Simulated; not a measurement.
# LiWO2: what a guessed cell relaxes into, part 2 of 3

Where does this trial cell of LiWO2 go when cell and atoms are let free, and does the end survive a random kick?

DFT PBE, scalar-relativistic, plane waves, PAW. Earlier steps stand in the parts before.

### Step 5. Final relaxation

The end of the coarse run is made exact in the group found at a tolerance of 0.06 Å and reduced to its primitive cell.

input.yaml

```yaml
crystal:
  lattice:
    - [2.7665390197, 0.0, 0.0]
    - [-1.3832695099, 2.3958930717, 0.0]
    - [0.0, 0.0, 5.5924461128]
  atoms:
    - { symbol: Li, position: [0.0, 0.0, 0.5] }
    - { symbol: W, position: [0.0, 0.0, 0.0] }
    - { symbol: O, position: [0.3333333333, 0.6666666667, 0.2580423785] }
    - { symbol: O, position: [0.6666666667, 0.3333333333, 0.7419576215] }
basis:
  ecutwfc: 420
kpoints:
  mp_grid: { grid: [21, 21, 8] }
hamiltonian:
  xc: pbe
scf:
  occupations: { method: gaussian, width: 0.1 }
output:
  forces: true
  stress: true
  eigenvalues: true
  write_density: true
  write_potential: true
  elf: true
  volumetric_format: npy
relax:
  adjacent_minimum: "off"
  f_tol: 0.01
  max_steps: 80
  cell: { stress_tol: 0.05 }
```

On the command line:

```console
$ dft run input.yaml --threads 1 --pin off --max-ram 2048MiB --backend cpu --events-out ev --progress --plain --runs-dir out
```

The log of the run:

```text
Warning: RAYON_NUM_THREADS=1 ignored (pool sized by the plan → 1); use --threads N
Engine: dft, aarch64-unknown-linux-gnu
Pseudopotentials: kind: paw
Pseudopotential: Li, paw, valence charge 3, recommended cutoff 420 eV (normal), Li.paw
Pseudopotential: W, paw, valence charge 14, recommended cutoff 420 eV (normal), W.paw
Pseudopotential: O, paw, valence charge 6, recommended cutoff 420 eV (normal), O.paw
Functional definition: PBE
  parameter kappa = 0.804
  parameter beta = 0.06672455060314922
  exchange = pbe_x(kappa = kappa, mu = beta*pi^2/3)
  correlation = pbe_c(beta = beta)
Crystal: 4 atoms, lattice volume = 37.069 Å³
Basis set: ecut = 420 eV, 763 PW (Γ), exchange–correlation on 40×40×80 points (8 copies of the dense FFT grid, shifted against one another)
Bands: 19, of which v1, the nominal top of the filled ones, is band 15 counted from 1 (14 counted from 0)
Symmetry: 12 space group operations
Space group: P-3m1 (ITA 164), of the structure as read, at distance tolerance 3.3e-5 Å
k-points: 351 of 3528
Non-local potential: Li, projectors of the file, l = 0: 3, l = 1: 2, l = 2: 1
Non-local potential: W, projectors of the file, l = 0: 3, l = 1: 2, l = 2: 2, l = 3: 1
Non-local potential: O, projectors of the file, l = 0: 2, l = 1: 2, l = 2: 1
PAW form: soft (Blöchl's): semilocal exchange-correlation on the pseudo side does not see the compensation charge
PAW one-centre angular grid: Li, 110 points (default); XC on 64 Gauss nodes
PAW one-centre angular grid: W, 590 points (default); XC on 64 Gauss nodes
PAW one-centre angular grid: O, 110 points (default); XC on 64 Gauss nodes
Initial density: superposition of atomic densities (neutral atoms: chi_scale 0, normalization atom), corrected by the library's trained network
Initial wavefunctions: pseudopotential atomic-orbital guess
Functional: x = pbe(κ = 0.804, μ = 0.2195149727645171), c = pbe(β = 0.06672455060314922)
SCF iter   1: F=—  HF=-11726.343882 eV  |F-HF|=—  |Δ(HF+E_count)|=         —  Δρ=1.25e-2  dr2=7.60e-2  ethr=1.77e-3  ⟨swp⟩=5.5  Hψ=32970  notcnv=0
preconditioner: auto → none  [metal: Δε(μ)=0.011 eV  Ē_g=12.070 eV  σ=0.100 eV  W_gap=0.06  n_scr=4 (ndim 8)  ℏωp=26.6 eV  f_vac=0.000  D(μ)=0.84/eV (n_scr^D=2)  sad-step TF]
SCF iter   2: F=—  HF=-11726.335881 eV  |F-HF|=—  |Δ(HF+E_count)|=   8.00e-3  Δρ=8.57e-3  dr2=4.88e-2  ethr=2.62e-4  ⟨swp⟩=1.0  Hψ=9477  notcnv=0
SCF iter   3: F=—  HF=-11726.324462 eV  |F-HF|=—  |Δ(HF+E_count)|=   1.14e-2  Δρ=1.35e-3  dr2=5.82e-4  ethr=1.68e-4  ⟨swp⟩=2.3  Hψ=9290  notcnv=0
SCF iter   4: F=—  HF=-11726.324347 eV  |F-HF|=—  |Δ(HF+E_count)|=   1.15e-4  Δρ=4.60e-4  dr2=9.69e-5  ethr=2.01e-6  ⟨swp⟩=2.0  Hψ=9429  notcnv=0
SCF iter   5: F=—  HF=-11726.324328 eV  |F-HF|=—  |Δ(HF+E_count)|=   1.89e-5  Δρ=1.66e-4  dr2=8.66e-6  ethr=3.34e-7  ⟨swp⟩=2.0  Hψ=9218  notcnv=0  defer=20
SCF iter   6: F=—  HF=-11726.324327 eV  |F-HF|=—  |Δ(HF+E_count)|=   9.54e-7  Δρ=3.36e-5  dr2=3.24e-7  ethr=2.99e-8  ⟨swp⟩=2.6  Hψ=9529  notcnv=0  defer=22
SCF iter   7: F=-11726.324327 eV  HF=-11726.324327 eV  |F-HF|=1.42e-10  |Δ(HF+E_count)|=   4.68e-8  Δρ=5.62e-6  dr2=6.23e-9  ethr=3.45e-10  ⟨swp⟩=11.2  Hψ=45829  notcnv=0
SCF 1 converged in 7 iterations: F = -11726.324327 eV  dr2 = 6.23e-9
relax step   1: F+E_penalty+E_count = -11726.32432679 eV  Δ(F+E_penalty+E_count) = +0.000e0 eV  max|allowed force component| = 3.308e-2 eV/Å  Δτ_max = 0.0000 Å  P = +0.170 GPa  Ω = 37.069 Å³  (7 SCF iters, dr2 threshold 1.00e-7 eV, accepted)
Crystal: 4 atoms, lattice volume = 37.143 Å³
Initial density: handed on by an earlier stage of this run
Initial wavefunctions: those handed on with the density
iter 1 solved again at ethr=4.34e-7 eV; its pass at ethr=3.10e-3 eV (dr2=1.26e-4 eV) is discarded
SCF iter   1: F=—  HF=-11726.323942 eV  |F-HF|=—  |Δ(HF+E_count)|=         —  Δρ=8.63e-4  dr2=2.18e-4  ethr=4.34e-7  ⟨swp⟩=3.0  Hψ=36116  notcnv=0
eigensolver tolerance schedule calibrated: the retry pair's looser diagonalisation under-reported the residual by θ = 0.42 (0.11/decade); ethr = c·dr2/N_el runs at the constant in force after the calibration composes with the one it found (an armed cap, an earlier calibration), c = 8.3e-2
preconditioner: auto → Kerker (q_TF=auto, 2.618 Å⁻¹)  [metal: Δε(μ)=0.002 eV  Ē_g=11.963 eV  σ=0.100 eV  W_gap=0.01  n_scr=10 (ndim 8)  ℏωp=26.6 eV  f_vac=0.000  D(μ)=0.89/eV (n_scr^D=2)]
SCF iter   2: F=—  HF=-11726.323896 eV  |F-HF|=—  |Δ(HF+E_count)|=   4.60e-5  Δρ=4.81e-4  dr2=8.28e-5  ethr=4.34e-7  ⟨swp⟩=1.0  Hψ=6669  notcnv=0
SCF iter   3: F=—  HF=-11726.323871 eV  |F-HF|=—  |Δ(HF+E_count)|=   2.42e-5  Δρ=9.95e-5  dr2=4.10e-6  ethr=2.37e-7  ⟨swp⟩=2.4  Hψ=10025  notcnv=0
SCF iter   4: F=—  HF=-11726.323870 eV  |F-HF|=—  |Δ(HF+E_count)|=   8.79e-7  Δρ=5.13e-5  dr2=2.00e-6  ethr=1.17e-8  ⟨swp⟩=2.0  Hψ=9823  notcnv=0
SCF iter   5: F=-11726.323870 eV  HF=-11726.323870 eV  |F-HF|=9.42e-8  |Δ(HF+E_count)|=   3.66e-7  Δρ=1.26e-5  dr2=1.54e-7  ethr=1.14e-9  ⟨swp⟩=7.1  Hψ=43744  notcnv=0
SCF 2 converged in 5 iterations: F = -11726.323870 eV  dr2 = 1.54e-7
relax step   2: F+E_penalty+E_count = -11726.32386999 eV  Δ(F+E_penalty+E_count) = +4.568e-4 eV  max|allowed force component| = 2.353e-2 eV/Å  Δτ_max = 0.0009 Å  P = -0.236 GPa  Ω = 37.143 Å³  energy of the carried Pulay correction = -3.188e-4 eV  (5 SCF iters, dr2 threshold 4.00e-7 eV, rejected (line search))
Crystal: 4 atoms, lattice volume = 37.104 Å³
iter 1 solved again at ethr=1.30e-7 eV; its pass at ethr=3.10e-3 eV (dr2=3.77e-5 eV) is discarded
SCF iter   1: F=—  HF=-11726.324451 eV  |F-HF|=—  |Δ(HF+E_count)|=         —  Δρ=4.79e-4  dr2=6.57e-5  ethr=1.30e-7  ⟨swp⟩=3.0  Hψ=35575  notcnv=0
preconditioner: auto → none  [metal: Δε(μ)=0.009 eV  Ē_g=11.966 eV  σ=0.100 eV  W_gap=0.05  n_scr=4 (ndim 8)  ℏωp=26.6 eV  f_vac=0.000  D(μ)=0.88/eV (n_scr^D=2)]
SCF iter   2: F=—  HF=-11726.324428 eV  |F-HF|=—  |Δ(HF+E_count)|=   2.29e-5  Δρ=1.65e-4  dr2=4.38e-6  ethr=1.30e-7  ⟨swp⟩=2.0  Hψ=11065  notcnv=0
SCF iter   3: F=—  HF=-11726.324428 eV  |F-HF|=—  |Δ(HF+E_count)|=   2.62e-7  Δρ=4.77e-5  dr2=2.61e-7  ethr=1.51e-8  ⟨swp⟩=2.7  Hψ=10841  notcnv=0
SCF iter   4: F=—  HF=-11726.324429 eV  |F-HF|=—  |Δ(HF+E_count)|=   1.09e-6  Δρ=1.23e-5  dr2=1.71e-8  ethr=9.00e-10  ⟨swp⟩=2.0  Hψ=9186  notcnv=0
SCF iter   5: F=—  HF=-11726.324429 eV  |F-HF|=—  |Δ(HF+E_count)|=   1.40e-8  Δρ=1.73e-6  dr2=3.54e-10  ethr=5.89e-11  ⟨swp⟩=2.0  Hψ=9494  notcnv=0
SCF iter   6: F=-11726.324429 eV  HF=-11726.324429 eV  |F-HF|=0.00e0  |Δ(HF+E_count)|=  2.98e-10  Δρ=3.27e-7  dr2=1.04e-11  ethr=1.00e-12  ⟨swp⟩=6.9  Hψ=31734  notcnv=0
SCF 3 converged in 6 iterations: F = -11726.324429 eV  dr2 = 1.04e-11
relax step   3: F+E_penalty+E_count = -11726.32442900 eV  Δ(F+E_penalty+E_count) = -1.022e-4 eV  max|allowed force component| = 3.007e-3 eV/Å  Δτ_max = 0.0006 Å  P = +0.004 GPa  Ω = 37.104 Å³  energy of the carried Pulay correction = -1.494e-4 eV  (6 SCF iters, accepted)
Initial wavefunctions: pseudopotential atomic-orbital guess (no wavefunctions were taken with the density)
iter 1 solved again at ethr=3.38e-9 eV; its pass at ethr=3.10e-3 eV (dr2=9.79e-7 eV) is discarded
SCF iter   1: F=—  HF=-11726.324588 eV  |F-HF|=—  |Δ(HF+E_count)|=         —  Δρ=7.17e-5  dr2=5.12e-8  ethr=3.38e-9  ⟨swp⟩=3.9  Hψ=54677  notcnv=0
SCF iter   2: F=—  HF=-11726.324598 eV  |F-HF|=—  |Δ(HF+E_count)|=   9.28e-6  Δρ=3.58e-5  dr2=1.23e-8  ethr=1.77e-10  ⟨swp⟩=2.0  Hψ=11432  notcnv=0
SCF iter   3: F=—  HF=-11726.324601 eV  |F-HF|=—  |Δ(HF+E_count)|=   3.38e-6  Δρ=1.83e-6  dr2=4.69e-10  ethr=4.24e-11  ⟨swp⟩=2.2  Hψ=9535  notcnv=0
iter 4 did not close the SCF: its close was put off for the readings that it lacked (scf_convergence_deferred on its scf_iter line)
SCF iter   4: F=-11726.324601 eV  HF=-11726.324601 eV  |F-HF|=2.15e-10  |Δ(HF+E_count)|=   6.61e-9  Δρ=4.47e-7  dr2=1.99e-11  ethr=1.62e-12  ⟨swp⟩=2.0  Hψ=9446  notcnv=0
iter 5 did not close the SCF: its close was put off for the readings that it lacked (scf_convergence_deferred on its scf_iter line)
SCF iter   5: F=-11726.324601 eV  HF=-11726.324601 eV  |F-HF|=1.27e-11  |Δ(HF+E_count)|=  2.11e-10  Δρ=1.64e-7  dr2=5.06e-12  ethr=1.00e-12  ⟨swp⟩=1.0  Hψ=6669  notcnv=0
iter 6 did not close the SCF: its close was put off for the readings that it lacked (scf_convergence_deferred on its scf_iter line)
SCF iter   6: F=-11726.324601 eV  HF=-11726.324601 eV  |F-HF|=9.09e-12  |Δ(HF+E_count)|=  1.46e-11  Δρ=1.36e-8  dr2=7.19e-14  ethr=1.00e-12  ⟨swp⟩=1.0  Hψ=6669  notcnv=0
iter 7 did not close the SCF: its close was put off for the readings that it lacked (scf_convergence_deferred on its scf_iter line)
SCF iter   7: F=-11726.324601 eV  HF=-11726.324601 eV  |F-HF|=3.64e-12  |Δ(HF+E_count)|=  1.82e-12  Δρ=2.47e-9  dr2=1.11e-15  ethr=1.00e-12  ⟨swp⟩=1.0  Hψ=6669  notcnv=0
SCF iter   8: F=-11726.324601 eV  HF=-11726.324601 eV  |F-HF|=1.82e-12  |Δ(HF+E_count)|=  5.46e-12  Δρ=8.04e-10  dr2=3.22e-16  ethr=1.00e-12  ⟨swp⟩=3.0  Hψ=20741  notcnv=0
SCF 4 converged in 8 iterations: F = -11726.324601 eV  dr2 = 3.22e-16
relax step   4: F+E_penalty+E_count = -11726.32460096 eV  Δ(F+E_penalty+E_count) = -1.720e-4 eV  max|allowed force component| = 3.007e-3 eV/Å  Δτ_max = 0.0000 Å  P = +0.010 GPa  Ω = 37.104 Å³  stress off target by 1.40e-2 GPa  SCF on the basis re-selected at this cell (its energy is not comparable with the rows above)  (8 SCF iters)
basis re-selected at this cell: Δ(F+E_penalty+E_count) = -1.720e-4 eV, ΔP = +0.007 GPa vs the last step (what re-selecting the basis moved, of the pressure what is left beyond the Pulay correction that the steps carried, after the strain that the cell walked since its last selection, with what the two solves' SCF thresholds leave and, on support functions, any second-order correction that the steps lacked; it is no measure of the basis error at this ecutwfc). This SCF's stress stands 1.40e-2 GPa from its target on what of the cell is left free (relax.cell.stress_tol is 5.00e-2 GPa) and its largest allowed force component is 3.01e-3 eV/Å (relax.f_tol is 1.00e-2 eV/Å): within both
SCF converged after 8 iterations
Free energy (F): -11726.324601 eV
Harris-Foulkes:  -11726.324601 eV  (|F-HF|=1.82e-12)
Internal energy: -11726.320189 eV  (E = F + TS)
E sigma→0 (E₀):  -11726.322395 eV
Entropy (-TS):   -0.004412 eV (-1.103 meV/atom)
Fermi energy:    14.649544 eV
--- Per-component energies (eV) ---
  E_band       = -209.588236
  E_kinetic    = 826.921285
  E_local      = -1723.497669  (includes V_loc(G=0)·N_el)
  E_nonlocal   = 63.571501
  E_hartree    = 637.816280
  E_xc         = -426.730443
  E_vxc        = -443.025131  (∫ρ·V_xc dr)
  E_paw        = -8899.690487  (= ΣΔE_a)
  E_vpaw       = -209.195579  (= ΣTr[D̂ρ^β])
  E_aug_tail   = 0.004797  (compensation charges beyond the density's cutoff)
  E_ewald      = -2204.715453
  E_smearing   = -0.004412  (= −TS)
  E_closure    = -0.000000  (closes the sum)
  Σ components = -11726.324601   (vs F -11726.324601, Δ=0.00e0)
--- Forces (eV/Å), atoms counted from 1 ---
  atom   1  Li     0.00000000     0.00000000     0.00000000
  atom   2  W     -0.00000000    -0.00000000     0.00000000
  atom   3  O      0.00000000     0.00000000    -0.00300707
  atom   4  O     -0.00000000    -0.00000000     0.00300707
  max |Σ_I F_I| component: 2.78e-17 eV/Å
--- Stress (GPa, compression-positive) ---
        0.013990      -0.000000       0.000000
       -0.000000       0.013990       0.000000
        0.000000       0.000000       0.002684
  P = ⅓ Tr σ = 0.0102 GPa (0.102 kbar)
--- Band table (eV; the first three rows and the last of 351) ---
  k-point 0: bands = ["-60.4961", "-31.1570", "-24.9608", "-24.1559", "-24.1559", "-6.3168", "-5.1336", "5.5304", "9.4514", "9.4514", "9.9796", "11.4425", "11.4425", "12.1774", "14.2940", "14.2940", "17.4913", "17.8167", "17.8167"]
  k-point 1: bands = ["-60.4961", "-31.1571", "-24.9605", "-24.1559", "-24.1559", "-6.3028", "-5.1540", "5.5945", "9.4549", "9.4549", "9.7631", "11.4361", "11.4361", "12.3494", "14.2928", "14.2928", "17.5265", "17.8268", "17.8268"]
  k-point 2: bands = ["-60.4961", "-31.1573", "-24.9599", "-24.1559", "-24.1559", "-6.2671", "-5.2052", "5.7627", "9.3069", "9.4626", "9.4626", "11.4195", "11.4195", "12.6764", "14.2894", "14.2894", "17.6284", "17.8510", "17.8510"]
  k-point 350: bands = ["-60.3754", "-31.1104", "-25.0246", "-25.0246", "-24.6727", "-4.7991", "-4.7991", "7.5109", "7.5109", "7.5776", "8.4937", "8.4937", "9.3102", "14.3558", "14.3558", "16.7817", "19.0698", "19.0698", "23.6040"]
--- Relaxed structure (3 steps of the walk, 2 accepted, 1 SCFs on fresh bases) ---
  F+E_penalty+E_count = -11726.32460096 eV   max|allowed force component| = 3.007e-3 eV/Å   (the final SCF, on the basis selected at the relaxed cell)
  cell:  # Å, volume = 37.1036 Å³
    - [2.7696569236806496, 2.8899991581134195e-11, -4.7913529061675767e-20]
    - [-1.384828461865353, 2.398593255660451, 3.1942352707657046e-20]
    - [-9.685525034694105e-20, 1.863980161873429e-20, 5.585136042357326]
  atoms:
    - { symbol: Li, position: [7.222237291452134e-35, 0.0, 0.5] }
    - { symbol: W, position: [6.990485187531968e-35, 9.420074619649714e-37, -7.24454326306137e-71] }
    - { symbol: O, position: [0.33333333333333337, 0.6666666666666667, 0.25792622592452735] }
    - { symbol: O, position: [0.6666666666666667, 0.3333333333333333, 0.7420737740754726] }
```

Wall time 69 s (1 thread of Arm Neoverse V1, shared host); peak memory 0.48 GiB.

The steps of the relaxation:

| step | energy from step 1 (eV/cell) | largest force component (eV/Å) | pressure (GPa) | volume (Å³) |
| --- | --- | --- | --- | --- |
| 1 | 0.0000 | 0.0331 | 0.17 | 37.07 |
| 2 | 0.0005 | 0.0235 | -0.24 | 37.14 |
| 3 | -0.0001 | 0.0030 | 0.00 | 37.10 |
| 4 | -0.0003 | 0.0030 | 0.01 | 37.10 |

Step 1 is the start. Step 4 repeats the geometry before it on a plane-wave basis chosen anew for that cell, so its energy need not be comparable with the rows above. Step 2 was tried and not accepted.

|  | before | after | change |
| --- | --- | --- | --- |
| a (Å) | 2.767 | 2.770 | +0.1 % |
| b (Å) | 2.767 | 2.770 | +0.1 % |
| c (Å) | 5.592 | 5.585 | -0.1 % |
| volume (Å³/atom) | 9.27 | 9.28 | +0.1 % |
| shortest distance (Å) | 2.093 | 2.094 | 0.0 % |
| space group (0.01 Å) | P-3m1 | P-3m1 | same |

The run keeps the 12 symmetry operations of the start, so it could not have lowered the symmetry.

Density in a lattice plane of the grid's cell (edges 2.77 and 5.59 Å, at 0.000 of the third edge), which holds Li and W.

Ten even steps from '0' (0.06 e/Å³) to '9' (9.45 e/Å³):
```
554200000245
432100000123
110000000001
000000000000
000000000000
000000000000
000000000000
000000000000
530000000003
961000000016
530000000003
000000000000
000000000000
000000000000
000000000000
000000000000
110000000001
432100000123
554200000245
345310001354
```
Columns run along the first of these edges and rows up along the second, over one cell in 12 and 20 even steps from the bottom left corner. Atoms in the plane (fractional): Li at (0.00, 0.50), W at (0.00, 1.00).

ELF in the same plane.

Ten even steps from '0' (0.00) to '9' (0.97):
```
356532323565
775312221357
542123332124
211245654211
112357775321
001356765310
000246664200
210023432001
983001110038
996100000169
983001110038
210023432001
000246664200
001356765310
112357775321
211245654211
542123332124
775312221357
356532323565
026643334662
```
Columns run along the first of these edges and rows up along the second, over one cell in 12 and 20 even steps from the bottom left corner. Atoms in the plane (fractional): Li at (0.00, 0.50), W at (0.00, 1.00).

Both are smooth fields of the valence electrons: close to the nuclei they are not physical.

The highest ELF values outside the cores: 0.86 in the shell around O, 0.6 Å from O; 0.83 beside O, off the lines to its neighbours, 0.6 Å from O.

### Step 6. Kick test: the unmoved cell on a coarse mesh

input.yaml

```yaml
crystal:
  lattice:
    - [2.7696569237, 0.0, 0.0]
    - [-1.0e-10, 4.7971865113, 0.0]
    - [0.0, 0.0, 5.5851360424]
  atoms:
    - { symbol: Li, position: [0.0, 0.0, 0.5] }
    - { symbol: Li, position: [0.5, 0.5, 0.5] }
    - { symbol: W, position: [0.0, 0.0, 1.0] }
    - { symbol: W, position: [0.5, 0.5, 0.0] }
    - { symbol: O, position: [1.0, 0.3333333333, 0.2579262259] }
    - { symbol: O, position: [0.5, 0.8333333333, 0.2579262259] }
    - { symbol: O, position: [0.5, 0.1666666667, 0.7420737741] }
    - { symbol: O, position: [0.0, 0.6666666667, 0.7420737741] }
basis:
  ecutwfc: 420
kpoints:
  mp_grid: { grid: [8, 4, 4] }
hamiltonian:
  xc: pbe
scf:
  occupations: { method: gaussian, width: 0.2 }
  lower_state_search: "off"
output:
  forces: true
  stress: true
  eigenvalues: true
```

On the command line:

```console
$ dft run input.yaml --threads 1 --pin off --max-ram 2048MiB --backend cpu --events-out ev --progress --plain --runs-dir out
```

The log of the run, shortened:

```text
[...]
SCF converged after 8 iterations
Free energy (F): -23452.684590 eV
[...]
E sigma→0 (E₀):  -23452.666562 eV
Entropy (-TS):   -0.036056 eV (-4.507 meV/atom)
Fermi energy:    14.578686 eV
[...]
--- Forces (eV/Å), atoms counted from 1 ---
  atom   1  Li    -0.00000000    -0.00000000     0.00000000
  atom   2  Li    -0.00000000    -0.00000000     0.00000000
  atom   3  W     -0.00000000     0.00000000     0.00000000
[...]
  atom   5  O      0.00000000    -0.06412446    -0.00684791
  atom   6  O      0.00000000    -0.06412446    -0.00684791
  atom   7  O     -0.00000000     0.06412446     0.00684791
  atom   8  O     -0.00000000     0.06412446     0.00684791
[...]
--- Stress (GPa, compression-positive) ---
       -0.303878      -0.000000       0.000000
       -0.000000       0.326449      -0.821258
        0.000000      -0.821254      -0.183288
  P = ⅓ Tr σ = -0.0536 GPa (-0.536 kbar)
--- Band table (eV; the first three rows and the last of 50) ---
[...]
```

It took 8.3 s on 1 thread of Arm Neoverse V1, shared host; peak memory 0.39 GiB.

The cell holds 8 atoms, 2 times the relaxed one.

(Part 2 of 3 ends here.)
